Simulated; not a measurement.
# GeH+ (singlet): correlated methods under varied settings at distance Ge1–H2 = 2.601 Å

Aim: run GeH+ (singlet) at one geometry under a spread of methods and options, and see what each costs and gives.

Method: the settings change from run to run; program: unnamed code, Gaussian basis.

21 further runs of the same task are left out: 15 that didn't finish, 6 set aside as unsound or not needed.

**1. The geometry**

The geometry derives from a PBE0/def2-TZVP stationary point (not a proven minimum). One bond is set to the value named and the two fragments are kept rigid. No spin-orbit coupling is included. The filled d shell of Ge may be among the frozen orbitals whatever the setting's name suggests; the logs give the count.

2 atoms, charge 1, spin multiplicity 1.

Atoms are counted from 1 here; the program's logs count them from 0.

No contacts short enough for the rule that draws bonds.

**2. NEVPT4(SD)(2,2)/6-31G**

The input, in.yaml:

```yaml
crystal:
  periodic: [false, false, false]
  atoms:
    - {symbol: Ge, position_ang: [0.000000, 0.000000, 0.000000]}
    - {symbol: H, position_ang: [0.000000, 0.000000, 2.601000]}
basis:
  gaussian: {orbitals: 6-31G}
total_charge: 1
correlation: {method: fic_nevpt4_sd, electrons: outside_noble_gas, active_space: {window: {electrons: 2, orbitals: 2}, states: [{multiplicity: 1, weights: [1, 1]}]}}
accuracy: high
```

Started as:

```sh
$ dft run in.yaml --threads 1 --pin off --events-out ev --progress --plain --max-ram 2393MiB
```

What it wrote:

```text
Functional definition: HF
  name "HF"
  cite "Fock, Z. Phys. 61, 126 (1930) doi:10.1007/BF01340294"
  parent pbe
  exchange = exact_x
  correlation = 0
428 factors; integrals over basis functions are off by at most 3.7e-9 eV
mean field evaluation 1: about -56467.7034 eV, gradient 1.1e1 eV
mean field evaluation 2: about -56467.7049 eV, gradient 1.1e1 eV
mean field evaluation 4: about -56468.7047 eV, gradient 8.3e-1 eV
mean field evaluation 8: about -56468.7063 eV, gradient 3.2e-6 eV
mean field -56468.70627616 eV, -2075.1866797852 hartree, gradient 1.0e-8 eV, S^2 0.000000; 0 other end points of the search recorded, 0 dependent functions left out; unrestricted orbitals would lower it
reference -56468.70627616 eV, -2075.1866797852 hartree; 16, 16 occupied and 15, 15 virtual orbitals, 428 factors
state -56468.28555409 eV, -2075.1712185343 hartree
state -56468.05076226 eV, -2075.1625900934 hartree
state -56468.28555409 eV, -2075.1712185343 hartree; corrected -56470.84653134 eV, -2075.2653327120 hartree
state -56468.05076226 eV, -2075.1625900934 hartree; corrected -56470.32512803 eV, -2075.2461714938 hartree
Total energy: -56470.58582968 eV, -2075.2557521029 hartree
```

It took 0.78 s on 1 thread of Arm Neoverse V1, shared host.

From the report: 2 determinants; active occupations (of the averaged states) 1.50, 0.50.

**3. CASCI(2,2)/def2-SVP**

The input, in.yaml:

```yaml
crystal:
  periodic: [false, false, false]
  atoms:
    - {symbol: Ge, position_ang: [0.000000, 0.000000, 0.000000]}
    - {symbol: H, position_ang: [0.000000, 0.000000, 2.601000]}
basis:
  gaussian: {orbitals: def2-SVP}
total_charge: 1
correlation: {active_space: {window: {electrons: 2, orbitals: 2}, fixed_orbitals: true, states: [{multiplicity: 1, weights: [1, 1]}, {multiplicity: 3, weights: [1]}]}}
```

The command is unchanged.

What it wrote:

```text
Functional definition: HF
  name "HF"
  cite "Fock, Z. Phys. 61, 126 (1930) doi:10.1007/BF01340294"
  parent pbe
  exchange = exact_x
  correlation = 0
537 factors; integrals over basis functions are off by at most 8.9e-8 eV
mean field evaluation 1: about -56469.3955 eV, gradient 1.1e1 eV
mean field evaluation 2: about -56469.3955 eV, gradient 1.1e1 eV
mean field evaluation 4: about -56470.5218 eV, gradient 1.1e0 eV
mean field evaluation 8: about -56470.5255 eV, gradient 1.3e-5 eV
mean field -56470.52550769 eV, -2075.2535353107 hartree, gradient 1.0e-6 eV, S^2 0.000000; 0 other end points of the search recorded, 0 dependent functions left out
reference -56470.52550769 eV, -2075.2535353107 hartree; 16, 16 occupied and 21, 21 virtual orbitals, 537 factors
state -56470.53864638 eV, -2075.2540181486 hartree
state -56468.82191093 eV, -2075.1909292846 hartree
state -56469.46142897 eV, -2075.2144311388 hartree
WARN: the results are in doubt because the space or a class takes a part of the degenerate orbitals at -6.9968 eV
Total energy: -56469.60732876 eV, -2075.2197928573 hartree
In doubt: the space or a class takes a part of the degenerate orbitals at -6.9968 eV
```

Wall time 0.27 s (1 thread of Arm Neoverse V1, shared host).

From the report: 2 determinants; active occupations (of the averaged states) 1.33, 0.67. Mind the lines of doubt at the end of the log.

**4. HF/def2-mTZVP**

The input, in.yaml:

```yaml
crystal:
  periodic: [false, false, false]
  atoms:
    - {symbol: Ge, position_ang: [0.000000, 0.000000, 0.000000]}
    - {symbol: H, position_ang: [0.000000, 0.000000, 2.601000]}
basis:
  gaussian: {orbitals: def2-mTZVP}
total_charge: 1
magnetization: {spin_polarized: true, initial_magnetization: 0}
hamiltonian: {xc: hf}
accuracy: high
output: {orbitals: {seedname: orbitals}}
```

Launched as before.

What it wrote:

```text
Functional definition: HF
  name "HF"
  cite "Fock, Z. Phys. 61, 126 (1930) doi:10.1007/BF01340294"
  parent pbe
  exchange = exact_x
  correlation = 0
573 factors; integrals over basis functions are off by at most 4.4e-9 eV
mean field evaluation 1: about -56476.4674 eV, gradient 8.1e0 eV
mean field evaluation 2: about -56476.4929 eV, gradient 8.1e0 eV
mean field evaluation 4: about -56477.6040 eV, gradient 8.6e-1 eV
mean field evaluation 8: about -56477.6067 eV, gradient 2.4e-5 eV
mean field evaluation 16: about -56477.9099 eV, gradient 1.9e0 eV
mean field evaluation 32: about -56478.6304 eV, gradient 3.8e-1 eV
mean field evaluation 64: about -56478.5137 eV, gradient 5.9e-2 eV
mean field evaluation 96: about -56478.2468 eV, gradient 4.4e0 eV
mean field evaluation 128: about -56477.6067 eV, gradient 2.7e-6 eV
mean field -56478.66201385 eV, -2075.5525463971 hartree, gradient 2.3e-8 eV, S^2 0.801762; 6 other end points of the search recorded, 0 dependent functions left out
reference -56478.66201385 eV, -2075.5525463971 hartree; 16, 16 occupied and 23, 23 virtual orbitals, 573 factors
Total energy: -56478.66201385 eV, -2075.5525463971 hartree
```

It took 1.4 s on 1 thread of Arm Neoverse V1, shared host.

From the report: ⟨S²⟩ of the determinant 0.802 (pure singlet: 0.00). The determinant is far from a pure spin state, so its energy mixes those of several spin states (harmless only where they are near-degenerate, as at dissociation).

**5. HF/aug-cc-pVDZ**

Edit in.yaml of step 4 so:

```diff
@@ -6,3 +6,3 @@
 basis:
-  gaussian: {orbitals: def2-mTZVP}
+  gaussian: {orbitals: aug-cc-pVDZ}
 total_charge: 1
@@ -10,3 +10,3 @@
 hamiltonian: {xc: hf}
-accuracy: high
+scf: {lower_state_search: light}
 output: {orbitals: {seedname: orbitals}}
```

The command is unchanged.

What it wrote:

```text
Functional definition: HF
  name "HF"
  cite "Fock, Z. Phys. 61, 126 (1930) doi:10.1007/BF01340294"
  parent pbe
  exchange = exact_x
  correlation = 0
493 factors; integrals over basis functions are off by at most 7.4e-4 eV
mean field evaluation 1: about -56475.9235 eV, gradient 7.3e0 eV
mean field evaluation 2: about -56475.9234 eV, gradient 7.3e0 eV
mean field evaluation 4: about -56476.9522 eV, gradient 5.9e-1 eV
mean field evaluation 8: about -56476.9584 eV, gradient 3.5e-4 eV
mean field evaluation 16: about -56477.9434 eV, gradient 3.0e-5 eV
mean field evaluation 32: about -56477.9434 eV, gradient 1.6e-6 eV
mean field evaluation 64: about -56477.8154 eV, gradient 2.4e-1 eV
mean field -56477.94336877 eV, -2075.5261366775 hartree, gradient 7.8e-7 eV, S^2 0.793018; 6 other end points of the search recorded, 0 dependent functions left out
reference -56477.94336877 eV, -2075.5261366775 hartree; 16, 16 occupied and 29, 29 virtual orbitals, 493 factors
Total energy: -56477.94336877 eV, -2075.5261366775 hartree
```

Wall time 1.5 s (1 thread of Arm Neoverse V1, shared host).

From the report: ⟨S²⟩ of the determinant 0.793 (pure singlet: 0.00). The determinant is far from a pure spin state, so its energy mixes those of several spin states (harmless only where they are near-degenerate, as at dissociation).

**6. BCCD on RHF/cc-pVQZ**

The input, in.yaml:

```yaml
crystal:
  periodic: [false, false, false]
  atoms:
    - {symbol: Ge, position_ang: [0.000000, 0.000000, 0.000000]}
    - {symbol: H, position_ang: [0.000000, 0.000000, 2.601000]}
basis:
  gaussian: {orbitals: cc-pVQZ}
total_charge: 1
magnetization: {spin_polarized: false}
correlation: {method: bccd, electrons: outside_noble_gas, diis_vectors: 4}
```

Same command.

What it wrote, cut to the lines that bear on the results:

```text
Functional definition: HF
  name "HF"
  cite "Fock, Z. Phys. 61, 126 (1930) doi:10.1007/BF01340294"
  parent pbe
[...]
591 factors; integrals over basis functions are off by at most 1.6e-3 eV
[...]
mean field -56478.91553704 eV, -2075.5618632022 hartree, gradient 1.2e-6 eV, S^2 0.000000; 0 other end points of the search recorded, 0 dependent functions left out; unrestricted orbitals would lower it
14 core orbitals not correlated: weight in the atoms' cores, before any rotation towards them, 1.000 or more for the frozen orbitals, at most 0.000 for the correlated occupied ones
reference -56478.91553704 eV, -2075.5618632022 hartree; 2, 2 occupied and 82, 82 virtual orbitals, 591 factors
second order -2.17568178 eV of doubles, -0.00000000 eV of singles
cycle   1  -2.62993978 eV  change   -4.5e-1 eV  update   9.6e-2
[...]
cycle  13  -3.06506489 eV  change   -1.8e-6 eV  update   1.5e-6
Total energy: -56481.98060193 eV, -2075.6745022593 hartree
```

Wall time 3.2 s (1 thread of Arm Neoverse V1, shared host); peak memory 0.25 GiB.

From the report: correlation -3.0651 eV; largest double amplitude 0.33.

**7. MP2 on RHF/def2-TZVP**

The input, in.yaml:

```yaml
crystal:
  periodic: [false, false, false]
  atoms:
    - {symbol: Ge, position_ang: [0.000000, 0.000000, 0.000000]}
    - {symbol: H, position_ang: [0.000000, 0.000000, 2.601000]}
basis:
  gaussian: {orbitals: def2-TZVP}
total_charge: 1
magnetization: {spin_polarized: false}
correlation: {method: mp2, electrons: valence}
output: {forces: true}
```

Launched as before.

What it wrote, cut to the lines that bear on the results:

```text
Functional definition: HF
  name "HF"
  cite "Fock, Z. Phys. 61, 126 (1930) doi:10.1007/BF01340294"
  parent pbe
[...]
367 factors; integrals over basis functions are off by at most 1.4e-3 eV
[...]
mean field -56477.74086514 eV, -2075.5186948062 hartree, gradient 9.9e-7 eV, S^2 0.000000; 0 other end points of the search recorded, 0 dependent functions left out; unrestricted orbitals would lower it
[...]
9 core orbitals not correlated: weight in the atoms' cores, before any rotation towards them, 1.000 or more for the frozen orbitals, at most 0.000 for the correlated occupied ones
reference -56477.74086514 eV, -2075.5186948062 hartree; 7, 7 occupied and 38, 38 virtual orbitals, 367 factors
second order -5.47730999 eV of doubles, -0.00000000 eV of singles
[...]
Total energy: -56483.21817513 eV, -2075.7199822356 hartree
Atom 0 at     0.000000     0.000000     0.000000 Å, force     0.000000     0.000000     2.572983 eV/Å
Atom 1 at     0.000000     0.000000     2.601000 Å, force    -0.000000    -0.000000    -2.572983 eV/Å
Dipole moment:    -0.000000     0.000000    -0.009153 e Å
```

It took 0.63 s on 1 thread of Arm Neoverse V1, shared host.

**8. CCSDT(Q)/B on UHF/STO-3G**

The input, in.yaml:

```yaml
crystal:
  periodic: [false, false, false]
  atoms:
    - {symbol: Ge, position_ang: [0.000000, 0.000000, 0.000000]}
    - {symbol: H, position_ang: [0.000000, 0.000000, 2.601000]}
basis:
  gaussian: {orbitals: STO-3G, fitting: {mean_field: def2-universal-jkfit}}
total_charge: 1
magnetization: {spin_polarized: true, initial_magnetization: 0}
correlation: {method: ccsdt_q_b, electrons: outside_noble_gas, diis_vectors: 12}
output: {forces: true}
```

Launched as before.

What it wrote:

```text
Functional definition: HF
  name "HF"
  cite "Fock, Z. Phys. 61, 126 (1930) doi:10.1007/BF01340294"
  parent pbe
  exchange = exact_x
  correlation = 0
284 factors; integrals over basis functions are off by at most 1.6e-2 eV
mean field evaluation 1: about -55831.0120 eV, gradient 1.2e1 eV
mean field evaluation 2: about -55833.5709 eV, gradient 6.3e0 eV
mean field evaluation 4: about -55834.3490 eV, gradient 8.0e-2 eV
mean field evaluation 8: about -55834.8873 eV, gradient 3.3e0 eV
mean field evaluation 16: about -55836.4434 eV, gradient 2.8e-6 eV
mean field evaluation 32: about -55834.3492 eV, gradient 6.9e-4 eV
mean field evaluation 64: about -55836.4308 eV, gradient 2.9e-1 eV
mean field evaluation 96: about -55836.1099 eV, gradient 3.7e0 eV
mean field evaluation 128: about -55836.4434 eV, gradient 1.7e-3 eV
mean field evaluation 160: about -55828.1395 eV, gradient 2.1e0 eV
mean field evaluation 192: about -55828.3953 eV, gradient 3.7e0 eV
mean field evaluation 224: about -55836.4245 eV, gradient 8.5e-1 eV
mean field -55836.44339772 eV, -2051.9514475655 hartree, gradient 1.5e-6 eV, S^2 0.869949; 14 other end points of the search recorded, 0 dependent functions left out
determinant -55836.44339772 eV, -2051.9514475655 hartree, with singles and doubles -55837.39455591 eV, -2051.9864019842 hartree
determinant -55836.30327746 eV, -2051.9462982408 hartree, with singles and doubles -55836.99881897 eV, -2051.9718589202 hartree
determinant -55836.44339772 eV, -2051.9514475655 hartree, with singles and doubles -55837.66720285 eV, -2051.9964215745 hartree
determinant -55836.30327746 eV, -2051.9462982408 hartree, with singles and doubles -55837.01582789 eV, -2051.9724839862 hartree
determinant -55834.34915113 eV, -2051.8744854227 hartree, with singles and doubles -55837.63714572 eV, -2051.9953169954 hartree
14 core orbitals not correlated: weight in the atoms' cores, before any rotation towards them, 1.000 or more for the frozen orbitals, at most 0.000 for the correlated occupied ones
reference -55836.44339772 eV, -2051.9514475655 hartree; 2, 2 occupied and 3, 3 virtual orbitals, 284 factors
second order -0.42676045 eV of doubles, -0.00000000 eV of singles
cycle   1  -0.61696064 eV  change   -1.9e-1 eV  update   5.3e-2
cycle   2  -0.76429070 eV  change   -1.5e-1 eV  update   2.8e-2
cycle   3  -0.81690330 eV  change   -5.3e-2 eV  update   1.9e-2
cycle   4  -1.09176650 eV  change   -2.7e-1 eV  update   1.8e-2
cycle   5  -0.89772814 eV  change    1.9e-1 eV  update   1.3e-2
cycle   6  -1.17054983 eV  change   -2.7e-1 eV  update   1.7e-2
cycle   7  -1.18585631 eV  change   -1.5e-2 eV  update   4.1e-3
cycle   8  -1.23703342 eV  change   -5.1e-2 eV  update   3.6e-3
cycle   9  -1.21470432 eV  change    2.2e-2 eV  update   9.9e-4
cycle  10  -1.22231677 eV  change   -7.6e-3 eV  update   9.0e-4
cycle  11  -1.22849907 eV  change   -6.2e-3 eV  update   2.2e-4
cycle  12  -1.22646005 eV  change    2.0e-3 eV  update   2.7e-4
cycle  13  -1.22654566 eV  change   -8.6e-5 eV  update   1.1e-4
cycle  14  -1.22604899 eV  change    5.0e-4 eV  update   1.2e-4
cycle  15  -1.22507909 eV  change    9.7e-4 eV  update   7.4e-5
cycle  16  -1.22507856 eV  change    5.2e-7 eV  update   1.6e-6
cycle  17  -1.22507439 eV  change    4.2e-6 eV  update   4.2e-7
cycle  18  -1.22507352 eV  change    8.7e-7 eV  update   6.4e-8
cycle  19  -1.22507439 eV  change   -8.6e-7 eV  update   9.5e-8
cycle  20  -1.22507470 eV  change   -3.1e-7 eV  update   3.4e-8
cycle  21  -1.22507466 eV  change    4.0e-8 eV  update   4.7e-8
cycle  22  -1.22507466 eV  change   9.4e-10 eV  update   4.0e-8
cycle  23  -1.22507470 eV  change   -3.8e-8 eV  update   3.8e-8
cycle   1  -1.22507445 eV  update   1.9e-7
cycle   2  -1.22507419 eV  change    2.6e-7 eV  update   1.8e-7
cycle   3  -1.22507213 eV  change    2.1e-6 eV  update   1.7e-7
cycle   4  -1.22507161 eV  change    5.2e-7 eV  update   4.2e-8
cycle   5  -1.22507160 eV  change    1.0e-8 eV  update   1.4e-8
perturbative correction -0.00091334 eV, -0.0000335644 hartree
WARN: these amplitudes may be one of several solutions (largest doubles amplitude 0.65, level shift 0.00 eV)
the calculation of the forces begins
Total energy: -55837.66938265 eV, -2051.9965016809 hartree
Atom 0 at     0.000000     0.000000     0.000000 Å, force     0.000000    -0.000000     1.902942 eV/Å
Atom 1 at     0.000000     0.000000     2.601000 Å, force    -0.000000     0.000000    -1.902942 eV/Å
Dipole moment:    -0.000000     0.000000    -0.015709 e Å
```

It took 3.6 s on 1 thread of Arm Neoverse V1, shared host.

From the report: ⟨S²⟩ of the determinant 0.870 (pure singlet: 0.00); correlation -1.2260 eV; T1 0.136; largest double amplitude 0.65. The determinant is far from a pure spin state, so its energy mixes those of several spin states (harmless only where they are near-degenerate, as at dissociation). The report flags that the cluster equations may have other roots.

**9. NEVPT2(2,9)/def2-mTZVP**

The input, in.yaml:

```yaml
crystal:
  periodic: [false, false, false]
  atoms:
    - {symbol: Ge, position_ang: [0.000000, 0.000000, 0.000000]}
    - {symbol: H, position_ang: [0.000000, 0.000000, 2.601000]}
basis:
  gaussian: {orbitals: def2-mTZVP}
total_charge: 1
hamiltonian: {pseudopotentials: {relativity: scalar}}
correlation: {method: sc_nevpt2, electrons: all, active_space: {window: {electrons: 2, orbitals: 9}}}
scf: {lower_state_search: full}
output: {forces: true}
```

Same command.

What it wrote, cut to the lines that bear on the results:

```text
Functional definition: HF
  name "HF"
  cite "Fock, Z. Phys. 61, 126 (1930) doi:10.1007/BF01340294"
  parent pbe
[...]
372 factors; integrals over basis functions are off by at most 4.1e-4 eV
[...]
mean field -56944.81856551 eV, -2092.6834836980 hartree, gradient 8.1e-7 eV, S^2 0.000000; 0 other end points of the search recorded, 0 dependent functions left out; unrestricted orbitals would lower it
reference -56944.81856551 eV, -2092.6834836980 hartree; 16, 16 occupied and 23, 23 virtual orbitals, 372 factors
state -56946.40991331 eV, -2092.7419646510 hartree
state -56946.40991331 eV, -2092.7419646510 hartree; corrected -56954.32850821 eV, -2093.0329676465 hartree
WARN: 1 active orbitals are nearly empty or full. The corrections depend on them more than the energy does, and are more stable in an active space without them
[...]
Total energy: -56954.32850821 eV, -2093.0329676465 hartree
Relativity: scalar
Atom 0 at     0.000000     0.000000     0.000000 Å, force     0.000000    -0.000000     1.497811 eV/Å
Atom 1 at     0.000000     0.000000     2.601000 Å, force    -0.000000     0.000000    -1.497811 eV/Å
Dipole moment:     0.000000    -0.000000    -0.013545 e Å
```

Run time: 3.1 s. Hardware: 1 thread of Arm Neoverse V1, shared host.

From the report: 33 determinants; active occupations 1.71, 0.29, 0.00, 0.00, 0.00, 0.00, 0.00, 0.00, 0.00. The report marks this result as in doubt.

**10. CCSDT(Q) on UHF/STO-3G**

The input, in.yaml:

```yaml
crystal:
  periodic: [false, false, false]
  atoms:
    - {symbol: Ge, position_ang: [0.000000, 0.000000, 0.000000]}
    - {symbol: H, position_ang: [0.000000, 0.000000, 2.601000]}
basis:
  gaussian: {orbitals: STO-3G}
total_charge: 1
magnetization: {spin_polarized: true, initial_magnetization: 0}
correlation: {method: ccsdt_q, electrons: outside_noble_gas}
```

Same command.

What it wrote, cut to the lines that bear on the results:

```text
Functional definition: HF
  name "HF"
  cite "Fock, Z. Phys. 61, 126 (1930) doi:10.1007/BF01340294"
  parent pbe
[...]
200 factors; integrals over basis functions are off by at most 3.6e-8 eV
[...]
mean field -55836.42949408 eV, -2051.9509366161 hartree, gradient 2.4e-6 eV, S^2 0.870012; 14 other end points of the search recorded, 0 dependent functions left out
determinant -55836.42949408 eV, -2051.9509366161 hartree, with singles and doubles -55837.38055104 eV, -2051.9858873149 hartree
determinant -55836.28942936 eV, -2051.9457893325 hartree, with singles and doubles -55836.98497834 eV, -2051.9713502863 hartree
determinant -55836.42949408 eV, -2051.9509366161 hartree, with singles and doubles -55837.65298925 eV, -2051.9958992345 hartree
determinant -55836.28942936 eV, -2051.9457893325 hartree, with singles and doubles -55837.00206912 eV, -2051.9719783607 hartree
determinant -55834.33379783 eV, -2051.8739211996 hartree, with singles and doubles -55837.62288487 eV, -2051.9947929188 hartree
14 core orbitals not correlated: weight in the atoms' cores, before any rotation towards them, 1.000 or more for the frozen orbitals, at most 0.000 for the correlated occupied ones
reference -55836.42949408 eV, -2051.9509366161 hartree; 2, 2 occupied and 3, 3 virtual orbitals, 200 factors
second order -0.42674075 eV of doubles, -0.00000000 eV of singles
cycle   1  -0.61692339 eV  change   -1.9e-1 eV  update   5.3e-2
[...]
cycle  19  -1.22476164 eV  change   -1.3e-7 eV  update   4.9e-8
perturbative correction -0.00086546 eV, -0.0000318051 hartree
WARN: these amplitudes may be one of several solutions (largest doubles amplitude 0.65, level shift 0.00 eV)
Total energy: -55837.65512118 eV, -2051.9959775812 hartree
```

Wall time 1.5 s (1 thread of Arm Neoverse V1, shared host).

From the report: ⟨S²⟩ of the determinant 0.870 (pure singlet: 0.00); correlation -1.2256 eV; T1 0.136; largest double amplitude 0.65. The determinant is far from a pure spin state, so its energy mixes those of several spin states (harmless only where they are near-degenerate, as at dissociation). The report flags that the cluster equations may have other roots.

**11. All runs side by side**

Where basis and cores are those of an earlier FCI/cc-pVQZ run (-56482.1122 eV), and the state is the same kind, the miss against it is given. † marks a result that the program doubts.

| level | correlated | functions | energy (eV) | from FCI (meV) | time |
| --- | --- | --- | --- | --- | --- |
| NEVPT4(SD)(2,2)/6-31G (mean of several states) | outside noble gas | 31 | -56470.5858 |  | 0.78 s |
| CASCI(2,2)/def2-SVP (mean of several states) † |  | 37 | -56469.6073 |  | 0.27 s |
| HF/def2-mTZVP |  | 39 | -56478.6620 |  | 1.4 s |
| HF/aug-cc-pVDZ |  | 45 | -56477.9434 |  | 1.5 s |
| BCCD on RHF/cc-pVQZ | outside noble gas | 98 | -56481.9806 | 131.6 | 3.2 s |
| MP2 on RHF/def2-TZVP | valence | 54 | -56483.2182 |  | 0.63 s |
| CCSDT(Q)/B on UHF/STO-3G † | outside noble gas | 19 | -55837.6694 |  | 3.6 s |
| NEVPT2(2,9)/def2-mTZVP (relativity set) † | all | 39 | -56954.3285 |  | 3.1 s |
| CCSDT(Q) on UHF/STO-3G † | outside noble gas | 19 | -55837.6551 |  | 1.5 s |

**12. Results**

| quantity | value |
| --- | --- |
| runs | 9 |
| quickest | CASCI(2,2)/def2-SVP (mean of several states) †, 0.27 s |
| slowest | CCSDT(Q)/B on UHF/STO-3G †, 3.6 s |

**Reading.** Total energies in different bases, with other cores or another treatment of relativity can't be set against each other. CCSDT(Q)/B on UHF/STO-3G † took 13 times as long as CASCI(2,2)/def2-SVP (mean of several states) †; the jobs differ in more than the method.
